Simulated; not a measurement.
**CH₁₀BNSi₂: one molecule under many settings**

How do the results and run time of CH₁₀BNSi₂ respond when the settings are drawn wide?

Program: an electronic-structure code, Gaussian basis. Level of theory: the settings change from run to run. These are calculated values, not measurements.

## (1) The molecule

The geometry comes from an earlier relaxation with PBE0-D4 in a triple-zeta def2 set; it is a stationary point, not always the lowest conformer.

SMILES `BN([SiH3])[SiH2]C`, 15 atoms, charge 0, spin multiplicity 1.

Atoms are counted from 1 here; the program's logs count them from 0.

Bond lengths: B1–N2 1.407 Å, B1–H6 1.203 Å, B1–H7 1.199 Å, N2–Si3 1.749 Å, N2–Si4 1.761 Å, Si3–H8 1.486 Å, Si3–H9 1.482 Å, Si3–H10 1.487 Å, Si4–C5 1.860 Å, Si4–H11 1.485 Å, Si4–H12 1.490 Å, C5–H13 1.092 Å, C5–H14 1.092 Å, C5–H15 1.093 Å. Angles: N2–B1–H6 119.2°, N2–B1–H7 120.6°, H6–B1–H7 120.2°, B1–N2–Si3 122.2°, B1–N2–Si4 117.9°, Si3–N2–Si4 119.8°, N2–Si3–H8 110.4°, N2–Si3–H9 108.9°, N2–Si3–H10 109.5°, H8–Si3–H9 110.1°, H8–Si3–H10 107.9°, H9–Si3–H10 110.1°, N2–Si4–C5 111.3°, N2–Si4–H11 109.1°, N2–Si4–H12 106.2°, C5–Si4–H11 110.9°, C5–Si4–H12 110.4°, H11–Si4–H12 108.8° and more.

As a file:

```
atom     x (Å)     y (Å)     z (Å)
  B1   1.15788   1.45831  -0.06744
  N2   0.73478   0.13562   0.15957
 Si3   1.31544  -0.81105   1.51126
 Si4  -0.42837  -0.56255  -0.96360
  C5  -2.10550   0.21738  -0.76867
  H6   0.72837   2.05600  -1.01889
  H7   1.93475   1.98738   0.67666
  H8   2.11251  -1.96862   1.02813
  H9   2.14850   0.05345   2.37953
 H10   0.15764  -1.34119   2.27978
 H11   0.07420  -0.39632  -2.35083
 H12  -0.49228  -2.01711  -0.64619
 H13  -2.48113   0.08159   0.24816
 H14  -2.05663   1.28868  -0.97712
 H15  -2.82186  -0.23237  -1.46105
```

## (2) B3LYP/x2c-TZVPPall

Options: unrestricted orbitals, coordinates scaled by 1.12, finite nuclei, D3(BJ) dispersion, high accuracy.

in.yaml reads:

```yaml
crystal:
  periodic: [false, false, false]
  atoms:
    - {symbol: B, position_ang: [1.296821, 1.633304, -0.075537]}
    - {symbol: N, position_ang: [0.822958, 0.151899, 0.178713]}
    - {symbol: Si, position_ang: [1.473294, -0.908374, 1.692611]}
    - {symbol: Si, position_ang: [-0.479773, -0.630055, -1.079236]}
    - {symbol: C, position_ang: [-2.358164, 0.243464, -0.860913]}
    - {symbol: H, position_ang: [0.815777, 2.302724, -1.141155]}
    - {symbol: H, position_ang: [2.166919, 2.225861, 0.757854]}
    - {symbol: H, position_ang: [2.366010, -2.204854, 1.151511]}
    - {symbol: H, position_ang: [2.406320, 0.059863, 2.665078]}
    - {symbol: H, position_ang: [0.176553, -1.502130, 2.553354]}
    - {symbol: H, position_ang: [0.083106, -0.443873, -2.632927]}
    - {symbol: H, position_ang: [-0.551348, -2.259161, -0.723728]}
    - {symbol: H, position_ang: [-2.778861, 0.091375, 0.277940]}
    - {symbol: H, position_ang: [-2.303431, 1.443317, -1.094378]}
    - {symbol: H, position_ang: [-3.160488, -0.260255, -1.636372]}
basis:
  gaussian: {orbitals: x2c-TZVPPall, nuclear_model: gaussian}
magnetization: {spin_polarized: true, initial_magnetization: 0}
hamiltonian: {xc: {name: B3LYP}, dispersion: d3bj}
accuracy: high
```

Command:

```console
> dft run in.yaml --threads 2 --pin off --events-out ev --progress --plain --max-ram 22528MiB --backend cuda --devices 0, --max-vram 18GiB
```

The program printed:

```text
Functional definition: B3LYP
  name "B3LYP"
  cite "Stephens, Devlin, Chabalowski & Frisch, J. Phys. Chem. 98, 11623 (1994) doi:10.1021/j100096a001"
  cite "Becke, Phys. Rev. A 38, 3098 (1988) doi:10.1103/PhysRevA.38.3098"
  cite "Lee, Yang & Parr, Phys. Rev. B 37, 785 (1988) doi:10.1103/PhysRevB.37.785"
  cite "Vosko, Wilk & Nusair, Can. J. Phys. 58, 1200 (1980) doi:10.1139/p80-159"
  parameter a0 = 0.2
  parameter ax = 0.72
  parameter ac = 0.81
  exchange = (1 - a0 - ax)*slater_x + ax*b88_x + a0*exact_x
  correlation = (1 - ac)*vwn_rpa_c + ac*lyp_c
5717 factors; integrals over basis functions are off by at most 2.2e-8 eV
mean field evaluation 1: about -19146.5084 eV, gradient 5.1e1 eV
mean field evaluation 2: about -19113.7170 eV, gradient 8.8e1 eV
mean field evaluation 4: about -19157.3280 eV, gradient 8.3e0 eV
mean field evaluation 8: about -19157.7122 eV, gradient 4.8e-1 eV
mean field evaluation 16: about -19157.7134 eV, gradient 9.1e-5 eV
mean field -19157.71342887 eV, -704.0329829463 hartree, gradient 2.4e-8 eV, S^2 0.000000; 0 other end points of the search recorded, 0 dependent functions left out
reference -19157.71348809 eV, -704.0329851226 hartree; 28, 28 occupied and 289, 289 virtual orbitals, 5717 factors
Total energy: -19158.32053607 eV, -704.0552937246 hartree
Relativity: scalar
```

It took 10 s on 1 × H100 (card shared with other runs) with 2 threads of AMD EPYC 7R13, shared host; peak host memory 1.5 GiB.

⟨S²⟩ 0.000.

## (3) HSE06/def2-TZVPD

This run has charge -1, multiplicity 2, a grid of angular degree 47.

in.yaml reads:

```yaml
crystal:
  periodic: [false, false, false]
  atoms:
    - {symbol: B, position_ang: [1.157876, 1.458308, -0.067444]}
    - {symbol: N, position_ang: [0.734784, 0.135624, 0.159566]}
    - {symbol: Si, position_ang: [1.315441, -0.811048, 1.511260]}
    - {symbol: Si, position_ang: [-0.428369, -0.562549, -0.963604]}
    - {symbol: C, position_ang: [-2.105503, 0.217379, -0.768673]}
    - {symbol: H, position_ang: [0.728372, 2.056003, -1.018888]}
    - {symbol: H, position_ang: [1.934749, 1.987376, 0.676656]}
    - {symbol: H, position_ang: [2.112509, -1.968619, 1.028134]}
    - {symbol: H, position_ang: [2.148500, 0.053449, 2.379534]}
    - {symbol: H, position_ang: [0.157637, -1.341188, 2.279780]}
    - {symbol: H, position_ang: [0.074202, -0.396316, -2.350828]}
    - {symbol: H, position_ang: [-0.492275, -2.017108, -0.646185]}
    - {symbol: H, position_ang: [-2.481126, 0.081585, 0.248161]}
    - {symbol: H, position_ang: [-2.056635, 1.288676, -0.977123]}
    - {symbol: H, position_ang: [-2.821864, -0.232370, -1.461046]}
basis:
  gaussian: {orbitals: def2-TZVPD, final_grid: {core_spheres: 20, valence_spheres: 16, degree: 47}}
total_charge: -1
magnetization: {spin_polarized: true, initial_magnetization: 1}
hamiltonian: {xc: {name: HSE06}}
```

The command is unchanged.

The program printed, cut to the lines that bear on the results:

```text
Functional definition: HSE06
  name "HSE06"
  cite "Heyd, Scuseria & Ernzerhof, J. Chem. Phys. 118, 8207 (2003) doi:10.1063/1.1564060"
  cite "Krukau, Vydrov, Izmaylov & Scuseria, J. Chem. Phys. 125, 224106 (2006) doi:10.1063/1.2404663"
  cite "Heyd & Scuseria, J. Chem. Phys. 120, 7274 (2004) doi:10.1063/1.1668634"
  cite "Ernzerhof & Perdew, J. Chem. Phys. 109, 3313 (1998) doi:10.1063/1.476928"
  cite "Perdew, Burke & Ernzerhof, Phys. Rev. Lett. 77, 3865 (1996) doi:10.1103/PhysRevLett.77.3865"
  parent pbe
[...]
  # The whole range is PBE's own exchange, as in plane waves. The composition of these papers is wPBEh.
[...]
1620 factors; their error is unknown
236 factors; integrals over basis functions are off by at most 3.7e-7 eV
[...]
a density is far from that of the atoms, so the factors are made again for it
2034 factors; integrals over basis functions are off by at most 9.3e-4 eV
236 factors; integrals over basis functions are off by at most 3.7e-7 eV
[...]
mean field -19113.01265802 eV, -702.3902599170 hartree, gradient 5.0e-6 eV, S^2 0.752562; 0 other end points of the search recorded, 0 dependent functions left out
reference -19113.01272081 eV, -702.3902622244 hartree; 29, 28 occupied and 258, 259 virtual orbitals, 2034 factors
Total energy: -19113.01272081 eV, -702.3902622244 hartree
```

Run time: 22 s. Hardware: 1 × H100 (card shared with other runs) with 2 threads of AMD EPYC 7R13, shared host; peak host memory 1.1 GiB.

⟨S²⟩ 0.753.

## (4) revPBE0/def2-mTZVPP

Set apart from the defaults: coordinates scaled by 0.92, finite nuclei, relativity set to scalar, high accuracy.

in.yaml reads:

```yaml
crystal:
  periodic: [false, false, false]
  atoms:
    - {symbol: B, position_ang: [1.065246, 1.341643, -0.062048]}
    - {symbol: N, position_ang: [0.676001, 0.124774, 0.146800]}
    - {symbol: Si, position_ang: [1.210206, -0.746164, 1.390359]}
    - {symbol: Si, position_ang: [-0.394099, -0.517545, -0.886515]}
    - {symbol: C, position_ang: [-1.937063, 0.199989, -0.707179]}
    - {symbol: H, position_ang: [0.670103, 1.891523, -0.937377]}
    - {symbol: H, position_ang: [1.779970, 1.828386, 0.622523]}
    - {symbol: H, position_ang: [1.943508, -1.811130, 0.945884]}
    - {symbol: H, position_ang: [1.976620, 0.049173, 2.189171]}
    - {symbol: H, position_ang: [0.145026, -1.233893, 2.097398]}
    - {symbol: H, position_ang: [0.068265, -0.364610, -2.162761]}
    - {symbol: H, position_ang: [-0.452893, -1.855739, -0.594491]}
    - {symbol: H, position_ang: [-2.282636, 0.075058, 0.228308]}
    - {symbol: H, position_ang: [-1.892104, 1.185582, -0.898954]}
    - {symbol: H, position_ang: [-2.596115, -0.213781, -1.344162]}
basis:
  gaussian: {orbitals: def2-mTZVPP, nuclear_model: gaussian}
hamiltonian: {xc: {name: revPBE0}, pseudopotentials: {relativity: scalar}}
accuracy: high
output: {forces: true}
```

Command:

```console
> dft run in.yaml --threads 2 --pin off --events-out ev --progress --plain --max-ram 22528MiB --backend cpu
```

The program printed, cut to the lines that bear on the results:

```text
Functional definition: revPBE0
  name "revPBE0"
  cite "Zhang & Yang, Phys. Rev. Lett. 80, 890 (1998) doi:10.1103/PhysRevLett.80.890"
  cite "Adamo & Barone, J. Chem. Phys. 110, 6158 (1999) doi:10.1063/1.478522"
  cite "Perdew, Burke & Ernzerhof, Phys. Rev. Lett. 77, 3865 (1996) doi:10.1103/PhysRevLett.77.3865"
[...]
3621 factors; integrals over basis functions are off by at most 7.7e-9 eV
[...]
mean field -19148.37818426 eV, -703.6899190346 hartree, gradient 4.3e-8 eV, S^2 0.000000; 0 other end points of the search recorded, 0 dependent functions left out
[...]
reference -19148.37818923 eV, -703.6899192173 hartree; 28, 28 occupied and 138, 138 virtual orbitals, 3621 factors
Total energy: -19148.37818923 eV, -703.6899192173 hartree
Relativity: scalar
Atom 0 at     1.065246     1.341643    -0.062048 Å, force     1.157955     3.579088    -0.650314 eV/Å
[...]
Atom 5 at     0.670103     1.891523    -0.937377 Å, force    -0.942959     1.606353    -2.275683 eV/Å
Atom 6 at     1.779970     1.828386     0.622523 Å, force     1.907447     1.459129     1.733495 eV/Å
Atom 7 at     1.943508    -1.811130     0.945884 Å, force     1.573370    -2.287950    -0.864342 eV/Å
Atom 8 at     1.976620     0.049173     2.189171 Å, force     1.661266     1.600042     1.807680 eV/Å
Atom 9 at     0.145026    -1.233893     2.097398 Å, force    -2.205268    -1.072854     1.560287 eV/Å
Atom 10 at     0.068265    -0.364610    -2.162761 Å, force     0.975545     0.228187    -2.753309 eV/Å
Atom 11 at    -0.452893    -1.855739    -0.594491 Å, force    -0.147408    -2.857179     0.521259 eV/Å
Atom 12 at    -2.282636     0.075058     0.228308 Å, force    -1.411197    -0.440824     3.561183 eV/Å
Atom 13 at    -1.892104     1.185582    -0.898954 Å, force     0.085886     3.773853    -0.727533 eV/Å
Atom 14 at    -2.596115    -0.213781    -1.344162 Å, force    -2.594034    -1.518868    -2.393120 eV/Å
Dipole moment:    -0.229307    -0.076416     0.009817 e Å
```

Wall time 17 s (2 threads of AMD EPYC 7R13, shared host); peak memory 0.99 GiB.

Largest force 3.856 eV/Å, dipole 1.16 D.

## (5) revPBE0/def2-mTZVPP

Options: charge +1, multiplicity 2, relativity set to none, the search for lower states set to off.

in.yaml reads:

```yaml
crystal:
  periodic: [false, false, false]
  atoms:
    - {symbol: B, position_ang: [1.157876, 1.458308, -0.067444]}
    - {symbol: N, position_ang: [0.734784, 0.135624, 0.159566]}
    - {symbol: Si, position_ang: [1.315441, -0.811048, 1.511260]}
    - {symbol: Si, position_ang: [-0.428369, -0.562549, -0.963604]}
    - {symbol: C, position_ang: [-2.105503, 0.217379, -0.768673]}
    - {symbol: H, position_ang: [0.728372, 2.056003, -1.018888]}
    - {symbol: H, position_ang: [1.934749, 1.987376, 0.676656]}
    - {symbol: H, position_ang: [2.112509, -1.968619, 1.028134]}
    - {symbol: H, position_ang: [2.148500, 0.053449, 2.379534]}
    - {symbol: H, position_ang: [0.157637, -1.341188, 2.279780]}
    - {symbol: H, position_ang: [0.074202, -0.396316, -2.350828]}
    - {symbol: H, position_ang: [-0.492275, -2.017108, -0.646185]}
    - {symbol: H, position_ang: [-2.481126, 0.081585, 0.248161]}
    - {symbol: H, position_ang: [-2.056635, 1.288676, -0.977123]}
    - {symbol: H, position_ang: [-2.821864, -0.232370, -1.461046]}
basis:
  gaussian: {orbitals: def2-mTZVPP}
total_charge: 1
magnetization: {spin_polarized: true, initial_magnetization: 1}
hamiltonian: {xc: {name: revPBE0}, pseudopotentials: {relativity: none}}
scf: {lower_state_search: off}
output: {forces: true}
```

The command is unchanged.

The program printed, cut to the lines that bear on the results:

```text
Functional definition: revPBE0
  name "revPBE0"
  cite "Zhang & Yang, Phys. Rev. Lett. 80, 890 (1998) doi:10.1103/PhysRevLett.80.890"
  cite "Adamo & Barone, J. Chem. Phys. 110, 6158 (1999) doi:10.1063/1.478522"
  cite "Perdew, Burke & Ernzerhof, Phys. Rev. Lett. 77, 3865 (1996) doi:10.1103/PhysRevLett.77.3865"
[...]
1548 factors; integrals over basis functions are off by at most 1.6e-3 eV
[...]
mean field -19110.56527489 eV, -702.3003202459 hartree, gradient 7.0e-6 eV, S^2 0.758294; 0 other end points of the search recorded, 0 dependent functions left out
[...]
reference -19110.56532325 eV, -702.3003220230 hartree; 28, 27 occupied and 138, 139 virtual orbitals, 1548 factors
Total energy: -19110.56532325 eV, -702.3003220230 hartree
Atom 0 at     1.157876     1.458308    -0.067444 Å, force     1.021664     3.162173    -0.580905 eV/Å
[...]
Atom 7 at     2.112509    -1.968619     1.028134 Å, force    -0.051201    -0.105242    -0.374811 eV/Å
Atom 8 at     2.148500     0.053449     2.379534 Å, force    -0.082618     0.016832    -0.184887 eV/Å
Atom 9 at     0.157637    -1.341188     2.279780 Å, force    -0.254446    -0.058484    -0.220084 eV/Å
Atom 10 at     0.074202    -0.396316    -2.350828 Å, force     0.175010     0.356784    -0.059634 eV/Å
Atom 11 at    -0.492275    -2.017108    -0.646185 Å, force     0.057695     0.180930     0.108016 eV/Å
Atom 12 at    -2.481126     0.081585     0.248161 Å, force     0.138950    -0.113464     0.101313 eV/Å
Atom 13 at    -2.056635     1.288676    -0.977123 Å, force     0.023457     0.038706    -0.042794 eV/Å
Atom 14 at    -2.821864    -0.232370    -1.461046 Å, force     0.259327    -0.263391    -0.201964 eV/Å
Dipole moment:    -0.121636    -0.044427    -0.003158 e Å
Checks for a lower state left out: stability, starts, cluster_reference, orbital_swaps, neighbouring_geometries, increment
```

Wall time 8 s (2 threads of AMD EPYC 7R13, shared host); peak memory 0.5 GiB.

Largest force 3.374 eV/Å, ⟨S²⟩ 0.758.

## (6) LC-wPBE/cc-pVTZ

Options: atoms shaken by 0.03 Å.

in.yaml reads:

```yaml
crystal:
  periodic: [false, false, false]
  atoms:
    - {symbol: B, position_ang: [1.130404, 1.442590, -0.095647]}
    - {symbol: N, position_ang: [0.696302, 0.109981, 0.156294]}
    - {symbol: Si, position_ang: [1.290401, -0.825111, 1.527173]}
    - {symbol: Si, position_ang: [-0.393868, -0.571954, -0.987763]}
    - {symbol: C, position_ang: [-2.133143, 0.180045, -0.804465]}
    - {symbol: H, position_ang: [0.771698, 2.063747, -0.986656]}
    - {symbol: H, position_ang: [1.904919, 1.907759, 0.698282]}
    - {symbol: H, position_ang: [2.095595, -1.935429, 1.003204]}
    - {symbol: H, position_ang: [2.193738, 0.009413, 2.398813]}
    - {symbol: H, position_ang: [0.121233, -1.373162, 2.240016]}
    - {symbol: H, position_ang: [0.089113, -0.440938, -2.375799]}
    - {symbol: H, position_ang: [-0.455452, -1.955222, -0.637865]}
    - {symbol: H, position_ang: [-2.488536, 0.090446, 0.239719]}
    - {symbol: H, position_ang: [-2.090331, 1.286217, -0.975808]}
    - {symbol: H, position_ang: [-2.847157, -0.257788, -1.457525]}
basis:
  gaussian: {orbitals: cc-pVTZ}
hamiltonian: {xc: {name: LC-wPBE}}
output: {forces: true}
```

Command:

```console
> dft run in.yaml --threads 2 --pin off --events-out ev --progress --plain --max-ram 22528MiB --backend cuda --devices 0, --max-vram 18GiB
```

The program printed, cut to the lines that bear on the results:

```text
Functional definition: LC-wPBE
  name "LC-wPBE"
  cite "Vydrov & Scuseria, J. Chem. Phys. 125, 234109 (2006) doi:10.1063/1.2409292"
  cite "Heyd & Scuseria, J. Chem. Phys. 120, 7274 (2004) doi:10.1063/1.1668634"
  cite "Ernzerhof & Perdew, J. Chem. Phys. 109, 3313 (1998) doi:10.1063/1.476928"
  cite "Perdew, Burke & Ernzerhof, Phys. Rev. Lett. 77, 3865 (1996) doi:10.1103/PhysRevLett.77.3865"
  parent pbe
[...]
1701 factors; their error is unknown
593 factors; integrals over basis functions are off by at most 2.7e-5 eV
[...]
mean field -19118.06175269 eV, -702.5758107236 hartree, gradient 8.7e-5 eV, S^2 0.000000; 0 other end points of the search recorded, 0 dependent functions left out
[...]
reference -19118.06175270 eV, -702.5758107240 hartree; 28, 28 occupied and 270, 270 virtual orbitals, 1701 factors
Total energy: -19118.06175270 eV, -702.5758107240 hartree
[...]
Atom 5 at     0.771698     2.063747    -0.986656 Å, force    -0.560632     0.588146    -1.203781 eV/Å
Atom 6 at     1.904919     1.907759     0.698282 Å, force    -0.044659     0.156305    -0.167323 eV/Å
Atom 7 at     2.095595    -1.935429     1.003204 Å, force     0.122800    -0.322849    -0.044245 eV/Å
Atom 8 at     2.193738     0.009413     2.398813 Å, force    -0.469175    -0.164097    -0.229316 eV/Å
Atom 9 at     0.121233    -1.373162     2.240016 Å, force    -0.053909    -0.025443     0.223898 eV/Å
Atom 10 at     0.089113    -0.440938    -2.375799 Å, force     0.119763     0.098386    -0.115850 eV/Å
Atom 11 at    -0.455452    -1.955222    -0.637865 Å, force    -0.084925    -1.303081     0.148506 eV/Å
Atom 12 at    -2.488536     0.090446     0.239719 Å, force     0.191293    -0.222050    -0.482355 eV/Å
Atom 13 at    -2.090331     1.286217    -0.975808 Å, force    -0.030296    -0.909148    -0.124370 eV/Å
Atom 14 at    -2.847157    -0.257788    -1.457525 Å, force    -0.642429    -0.368921    -0.629839 eV/Å
Dipole moment:    -0.155260    -0.069694     0.030512 e Å
```

Wall time 3 s (1 × H100 (card shared with other runs) with 2 threads of AMD EPYC 7R13, shared host); peak host memory 0.9 GiB.

Largest force 2.355 eV/Å, dipole 0.83 D.

## (7) B97/def2-TZVP

Options: a grid of angular degree 23, relativity set to scalar.

in.yaml reads:

```yaml
crystal:
  periodic: [false, false, false]
  atoms:
    - {symbol: B, position_ang: [1.157876, 1.458308, -0.067444]}
    - {symbol: N, position_ang: [0.734784, 0.135624, 0.159566]}
    - {symbol: Si, position_ang: [1.315441, -0.811048, 1.511260]}
    - {symbol: Si, position_ang: [-0.428369, -0.562549, -0.963604]}
    - {symbol: C, position_ang: [-2.105503, 0.217379, -0.768673]}
    - {symbol: H, position_ang: [0.728372, 2.056003, -1.018888]}
    - {symbol: H, position_ang: [1.934749, 1.987376, 0.676656]}
    - {symbol: H, position_ang: [2.112509, -1.968619, 1.028134]}
    - {symbol: H, position_ang: [2.148500, 0.053449, 2.379534]}
    - {symbol: H, position_ang: [0.157637, -1.341188, 2.279780]}
    - {symbol: H, position_ang: [0.074202, -0.396316, -2.350828]}
    - {symbol: H, position_ang: [-0.492275, -2.017108, -0.646185]}
    - {symbol: H, position_ang: [-2.481126, 0.081585, 0.248161]}
    - {symbol: H, position_ang: [-2.056635, 1.288676, -0.977123]}
    - {symbol: H, position_ang: [-2.821864, -0.232370, -1.461046]}
basis:
  gaussian: {orbitals: def2-TZVP, final_grid: {core_spheres: 8, valence_spheres: 7, degree: 23}}
hamiltonian: {xc: {name: B97}, pseudopotentials: {relativity: scalar}}
output: {forces: true}
```

Command:

```console
> dft run in.yaml --threads 2 --pin off --events-out ev --progress --plain --max-ram 22528MiB --backend cpu
```

The program printed, cut to the lines that bear on the results:

```text
Functional definition: B97
  name "B97"
  cite "Becke, J. Chem. Phys. 107, 8554 (1997) doi:10.1063/1.475007"
[...]
      + integral(e_c_pw_opposite_spin*poly(b97_u_opposite, cos0, cos1, cos2))
1466 factors; their error is unknown
[...]
mean field -19153.25308146 eV, -703.8690682024 hartree, gradient 8.3e-6 eV, S^2 0.000000; 0 other end points of the search recorded, 0 dependent functions left out
[...]
reference -19153.25311484 eV, -703.8690694290 hartree; 28, 28 occupied and 199, 199 virtual orbitals, 1466 factors
Total energy: -19153.25311484 eV, -703.8690694290 hartree
Relativity: scalar
Atom 0 at     1.157876     1.458308    -0.067444 Å, force     0.089961     0.243359    -0.037370 eV/Å
Atom 1 at     0.734784     0.135624     0.159566 Å, force    -0.006441    -0.052746     0.004570 eV/Å
[...]
Atom 5 at     0.728372     2.056003    -1.018888 Å, force     0.027031     0.003998     0.030343 eV/Å
Atom 6 at     1.934749     1.987376     0.676656 Å, force    -0.018228     0.005695    -0.029263 eV/Å
Atom 7 at     2.112509    -1.968619     1.028134 Å, force    -0.012241     0.023503     0.019815 eV/Å
Atom 8 at     2.148500     0.053449     2.379534 Å, force    -0.018293    -0.036415    -0.009894 eV/Å
Atom 9 at     0.157637    -1.341188     2.279780 Å, force     0.033703     0.007415    -0.003161 eV/Å
Atom 10 at     0.074202    -0.396316    -2.350828 Å, force    -0.015400    -0.013222     0.025530 eV/Å
Atom 11 at    -0.492275    -2.017108    -0.646185 Å, force    -0.007664     0.029495    -0.023643 eV/Å
Atom 12 at    -2.481126     0.081585     0.248161 Å, force    -0.038241    -0.000368     0.042884 eV/Å
Atom 13 at    -2.056635     1.288676    -0.977123 Å, force    -0.018168     0.049212    -0.008056 eV/Å
Atom 14 at    -2.821864    -0.232370    -1.461046 Å, force    -0.046182    -0.015381    -0.030472 eV/Å
Dipole moment:    -0.218623    -0.096066     0.010154 e Å
```

It took 6 s on 2 threads of AMD EPYC 7R13, shared host; peak memory 0.7 GiB.

Largest force 0.262 eV/Å, dipole 1.15 D.

## (8) revPBE0/STO-3G

Options: multiplicity 3, D3(BJ) with three-body dispersion.

Edit in.yaml of step 7 so:

```diff
@@ -19,4 +19,4 @@
 basis:
-  gaussian: {orbitals: def2-TZVP, final_grid: {core_spheres: 8, valence_spheres: 7, degree: 23}}
-hamiltonian: {xc: {name: B97}, pseudopotentials: {relativity: scalar}}
-output: {forces: true}
+  gaussian: {orbitals: STO-3G}
+magnetization: {spin_polarized: true, initial_magnetization: 2}
+hamiltonian: {xc: {name: revPBE0}, dispersion: d3bjatm}
```

The command is unchanged.

The program printed, cut to the lines that bear on the results:

```text
Functional definition: revPBE0
  name "revPBE0"
  cite "Zhang & Yang, Phys. Rev. Lett. 80, 890 (1998) doi:10.1103/PhysRevLett.80.890"
  cite "Adamo & Barone, J. Chem. Phys. 110, 6158 (1999) doi:10.1063/1.478522"
  cite "Perdew, Burke & Ernzerhof, Phys. Rev. Lett. 77, 3865 (1996) doi:10.1103/PhysRevLett.77.3865"
[...]
538 factors; integrals over basis functions are off by at most 4.9e-5 eV
[...]
mean field -18890.64044881 eV, -694.2182319579 hartree, gradient 9.7e-6 eV, S^2 2.008349; 2 other end points of the search recorded, 0 dependent functions left out
reference -18890.64047400 eV, -694.2182328836 hartree; 29, 27 occupied and 14, 16 virtual orbitals, 538 factors
Total energy: -18891.41734498 eV, -694.2467823654 hartree
```

Wall time 2.5 s (2 threads of AMD EPYC 7R13, shared host).

⟨S²⟩ 2.008.

(Part 1 of 2 ends here.)
